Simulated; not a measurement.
# C₂H₈BN: a spread of methods and bases, part 2 of 2

Gaussian basis; the settings change from run to run. Earlier steps stand in the parts before.

## 9. rPW86-PBE/aug-cc-pVDZ

Set apart from the defaults: unrestricted orbitals, atoms shaken by 0.03 Å, a point charge of -1.00 e beside it, high accuracy, the search for lower states set to full.

in.yaml reads:

```yaml
crystal:
  periodic: [false, false, false]
  atoms:
    - {symbol: B, position_ang: [-1.429789, 1.302389, -0.035429]}
    - {symbol: C, position_ang: [-0.321436, 0.328771, -0.452984]}
    - {symbol: N, position_ang: [0.386802, -0.351721, 0.408066]}
    - {symbol: C, position_ang: [1.404003, -1.336951, 0.126155]}
    - {symbol: H, position_ang: [-1.118032, 2.420197, -0.577562]}
    - {symbol: H, position_ang: [-1.532758, 1.425984, 1.157989]}
    - {symbol: H, position_ang: [-0.110248, 0.051433, -1.529377]}
    - {symbol: H, position_ang: [-2.439160, 1.029577, -0.634295]}
    - {symbol: H, position_ang: [0.179719, -0.202816, 1.398062]}
    - {symbol: H, position_ang: [1.528090, -1.471036, -0.936425]}
    - {symbol: H, position_ang: [1.108931, -2.255631, 0.593731]}
    - {symbol: H, position_ang: [2.417794, -1.034587, 0.594488]}
basis:
  gaussian: {orbitals: aug-cc-pVDZ, point_charges: [{charge: -1.00, position_ang: [6.081, -0.201, -0.847]}]}
magnetization: {spin_polarized: true, initial_magnetization: 0}
hamiltonian: {xc: {name: rPW86-PBE}}
accuracy: high
scf: {lower_state_search: full}
output: {forces: true}
```

The run is started by

```bash
$ dft run in.yaml --threads 2 --pin off --events-out ev --progress --plain --max-ram 4352MiB
```

Output:

```text
Functional definition: rPW86-PBE
  name "rPW86-PBE"
  cite "Murray, Lee & Langreth, J. Chem. Theory Comput. 5, 2754 (2009) doi:10.1021/ct900365q"
  cite "Perdew, Burke & Ernzerhof, Phys. Rev. Lett. 77, 3865 (1996) doi:10.1103/PhysRevLett.77.3865"
  parent pbe
  exchange = rpw86_x
  correlation = pbe_c
3268 factors; integrals over basis functions are off by at most 3.4e-9 eV
mean field evaluation 1: about -4366.6335 eV, gradient 5.0e1 eV
mean field evaluation 2: about -4366.6317 eV, gradient 5.0e1 eV
mean field evaluation 4: about -4379.6494 eV, gradient 1.3e1 eV
mean field evaluation 8: about -4380.5816 eV, gradient 1.5e-1 eV
mean field evaluation 16: about -4380.5798 eV, gradient 3.8e-5 eV
mean field -4380.57977305 eV, -160.9833373960 hartree, gradient 3.6e-8 eV, S^2 0.000000; 0 other end points of the search recorded, 0 dependent functions left out
the calculation of the forces begins
reference -4380.57979904 eV, -160.9833383511 hartree; 16, 16 occupied and 148, 148 virtual orbitals, 3268 factors
Total energy: -4380.57979904 eV, -160.9833383511 hartree
Atom 0 at    -1.429789     1.302389    -0.035429 Å, force     0.253310     1.442804    -0.599362 eV/Å
Atom 1 at    -0.321436     0.328771    -0.452984 Å, force    -0.325599    -0.407331    -0.877335 eV/Å
Atom 2 at     0.386802    -0.351721     0.408066 Å, force     0.209758    -0.032023     0.125856 eV/Å
Atom 3 at     1.404003    -1.336951     0.126155 Å, force     1.987960     0.717236     1.042746 eV/Å
Atom 4 at    -1.118032     2.420197    -0.577562 Å, force    -0.076624    -0.530047     0.258975 eV/Å
Atom 5 at    -1.532758     1.425984     1.157989 Å, force    -0.074197    -0.085471     0.530847 eV/Å
Atom 6 at    -0.110248     0.051433    -1.529377 Å, force     0.045388     0.329281     0.800065 eV/Å
Atom 7 at    -2.439160     1.029577    -0.634295 Å, force    -0.534644    -0.262355    -0.224538 eV/Å
Atom 8 at     0.179719    -0.202816     1.398062 Å, force    -0.054221     0.239999    -0.018952 eV/Å
Atom 9 at     1.528090    -1.471036    -0.936425 Å, force     0.104218    -0.012297    -0.684831 eV/Å
Atom 10 at     1.108931    -2.255631     0.593731 Å, force    -0.214585    -1.089716     0.344741 eV/Å
Atom 11 at     2.417794    -1.034587     0.594488 Å, force    -1.190528    -0.254228    -0.739834 eV/Å
Dipole moment:     1.180918    -0.980341     0.066163 e Å
```

It took 45 s on 2 threads of Arm Neoverse V1, shared host; peak memory 1.1 GiB.

Largest force 2.357 eV/Å, dipole 7.38 D, ⟨S²⟩ 0.000.

## 10. RPBE/def2-SVPD

Options: multiplicity 3, density fitting with def2-universal-jkfit, D3(BJ) with three-body dispersion, high accuracy.

in.yaml reads:

```yaml
crystal:
  periodic: [false, false, false]
  atoms:
    - {symbol: B, position_ang: [-1.427201, 1.341241, -0.043449]}
    - {symbol: C, position_ang: [-0.329973, 0.322647, -0.432725]}
    - {symbol: N, position_ang: [0.381116, -0.359722, 0.411679]}
    - {symbol: C, position_ang: [1.413787, -1.326735, 0.115866]}
    - {symbol: H, position_ang: [-1.117802, 2.387952, -0.595342]}
    - {symbol: H, position_ang: [-1.536458, 1.427707, 1.166804]}
    - {symbol: H, position_ang: [-0.077908, 0.104263, -1.474276]}
    - {symbol: H, position_ang: [-2.441129, 0.956424, -0.610238]}
    - {symbol: H, position_ang: [0.174351, -0.182462, 1.388277]}
    - {symbol: H, position_ang: [1.523855, -1.409364, -0.964348]}
    - {symbol: H, position_ang: [1.148605, -2.304639, 0.523131]}
    - {symbol: H, position_ang: [2.365857, -1.012412, 0.548519]}
basis:
  gaussian: {orbitals: def2-SVPD, fitting: {mean_field: def2-universal-jkfit}}
magnetization: {spin_polarized: true, initial_magnetization: 2}
hamiltonian: {xc: {name: RPBE}, dispersion: d3bjatm}
accuracy: high
```

Same command.

Output:

```text
Functional definition: RPBE
  name "RPBE"
  cite "Hammer, Hansen & Nørskov, Phys. Rev. B 59, 7413 (1999) doi:10.1103/PhysRevB.59.7413"
  cite "Perdew, Burke & Ernzerhof, Phys. Rev. Lett. 77, 3865 (1996) doi:10.1103/PhysRevLett.77.3865"
  parameter kappa = 0.804
  parameter beta = 0.06672455060314922
  exchange = rpbe_x(kappa = kappa, mu = beta*pi^2/3)
  correlation = pbe_c(beta = beta)
446 factors; integrals over basis functions are off by at most 2.7e-1 eV
mean field evaluation 1: about -4353.8553 eV, gradient 3.9e1 eV
mean field evaluation 2: about -4326.1187 eV, gradient 7.0e1 eV
mean field evaluation 4: about -4362.6227 eV, gradient 5.9e0 eV
mean field evaluation 8: about -4362.8718 eV, gradient 3.4e-1 eV
mean field evaluation 16: about -4362.8743 eV, gradient 1.5e-3 eV
mean field evaluation 32: about -4361.1196 eV, gradient 6.4e0 eV
mean field evaluation 64: about -4361.8408 eV, gradient 1.2e1 eV
mean field -4362.87426094 eV, -160.3326718273 hartree, gradient 8.4e-8 eV, S^2 2.006010; 7 other end points of the search recorded, 0 dependent functions left out
reference -4362.87426608 eV, -160.3326720161 hartree; 17, 15 occupied and 127, 129 virtual orbitals, 446 factors
Total energy: -4363.84608163 eV, -160.3683855788 hartree
```

Wall time 14 s (2 threads of Arm Neoverse V1, shared host).

⟨S²⟩ 2.006.

## 11. All runs side by side

| level | charge | multiplicity | geometry | functions | energy (eV) | time |
| --- | --- | --- | --- | --- | --- | --- |
| PBEsol/pcseg-2 | 0 | 1 | relaxed | 232 | -4346.123 | 2.7 s |
| B2GP-PLYP/def2-mTZVP | 0 | 1 | relaxed | 100 | -4364.170 | 2.4 s |
| rPW86-PBE/def2-SVP | 0 | 1 | relaxed | 96 | -4378.204 | 2 s |
| PBE-QIDH/def2-TZVP | 0 | 3 | scaled | 172 | -4357.179 | 17 s |
| MP2/def2-TZVPD | 0 | 1 | relaxed | 220 | -4359.060 | 12 s |
| CCSD/def2-TZVPD | 0 | 1 | shaken | 220 | -4362.197 | 1.9 min |
| revPBE/6-31G | 0 | 1 | scaled | 52 | -4367.756 | 2.3 s |
| rPW86-PBE/aug-cc-pVDZ | 0 | 1 | shaken, point charge | 164 | -4380.580 | 45 s |
| RPBE/def2-SVPD | 0 | 3 | relaxed | 144 | -4363.846 | 14 s |

## 12. Results

What follows sums up all 2 parts.

```
                                         quantity                     value
                                             runs                         9
                                         quickest   rPW86-PBE/def2-SVP, 2 s
                                          slowest  CCSD/def2-TZVPD, 1.9 min
spread of total energies, same state and geometry                   32.1 eV
                  dipole, same state and geometry            6.33 to 7.03 D
```

What this shows: CCSD/def2-TZVPD took 57 times as long as rPW86-PBE/def2-SVP. The jobs differ in tasks and options as well as level. The totals spread over 32 eV; they can't be compared across methods or bases. At the PBE0-D4/def2-TZVP geometry and in the same state, runs without warnings or point charges leave forces up to 0.78 eV/Å (PBEsol/pcseg-2).
